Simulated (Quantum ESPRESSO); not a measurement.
RuW: relaxation of cell and atoms with PBEsol

The system is RuW.

```xyz
2
Lattice="2.7668 0.0000 0.0000 -1.3834 2.3961 0.0000 0.0000 0.0000 4.4622" Properties=species:S:1:pos:R:3 pbc="T T T"
W     1.3834    0.7987    0.0000
Ru    0.0000    0.0000    2.2311
```

The cell comes from a database or a generator and needn't be the stable form of this composition.

| Quantity | Value |
| --- | --- |
| Program | Quantum ESPRESSO 7.5 |
| Task | relaxation of cell and atoms |
| Functional | PBEsol |
| Potentials or basis | GBRV 1.5 PBEsol |
| Cutoff | 871 eV |
| Density cutoff | 7007 eV |
| k mesh | 11 × 11 × 6 |
| Occupations | fermi-dirac, width 0.05 eV |
| Spin | no spin polarisation |
| Target pressure | 2 GPa |
| Mixing beta | 0.5 |
| Most SCF iterations | 120 |
| SCF threshold | 4e-10 Ry |
| Most ionic steps | 40 |
| Forc conv thr | 0.0004 Ry/bohr |
| Etot conv thr | 1e-05 Ry |
| Ion dynamics | bfgs |
| Cell dynamics | bfgs |
| Press conv thr | 0.3 kbar |

```
Relaxed volume                                         : 14.45 Å³/atom
Relaxed cell                                           : a = 2.755 Å, b = 2.755 Å, c = 4.397 Å, α = 90.00°, β = 90.00°, γ = 120.00°
Space group after relaxing (to 0.05 Å)                 : P-6m2 (No. 187)
Energy change on relaxing (the enthalpy is what falls) : -5.4 meV/atom
Ionic steps                                            : 5
Pressure after relaxing                                : 2.0 GPa
Band gap on the k mesh                                 : none (metal or under the smearing width)
```

Step by step:
| step | energy change (eV) | largest force (eV/Å) | pressure (GPa) | volume (Å³) |
| --- | --- | --- | --- | --- |
| 1 | 0.0000 | 0.0000 | -5.55 | 29.58 |
| 2 | 0.0019 | 0.0000 | 7.27 | 28.46 |
| 3 | -0.0109 | 0.0000 | 1.88 | 28.90 |
| 4 | -0.0108 | 0.0000 | 1.99 | 28.89 |
| 5 | -0.0108 | 0.0000 | 2.00 | 28.89 |

Final structure:
```yaml
crystal:
  lattice:
    - [2.75455, 0.00000, 0.00000]
    - [-1.37727, 2.38551, 0.00000]
    - [0.00000, 0.00000, 4.39709]
  atoms:
    - { symbol: W, position: [0.66667, 0.33333, 0.00000] }
    - { symbol: Ru, position: [0.00000, 0.00000, 0.50000] }
```

Levels at points of the mesh, in eV from the Fermi level:
| k point | band 13 | band 14 | band 15 | band 16 | band 17 | band 18 |
| --- | --- | --- | --- | --- | --- | --- |
| (0.00, 0.00, 0.00) | -1.33 | -0.37 | -0.37 | -0.07 | -0.07 | 1.35 |
| (0.00, 0.00, -0.50) | -2.10 | -1.45 | -1.33 | -1.33 | 1.60 | 1.60 |

It took 5.4 min on 2 MPI ranks on Intel(R) Xeon(R) Processor @ 2.50GHz (Skylake/Cascade Lake), on a shared host, peak memory 0.44 GiB a rank.

The run has no spin-orbit coupling, so splittings on W are missing.
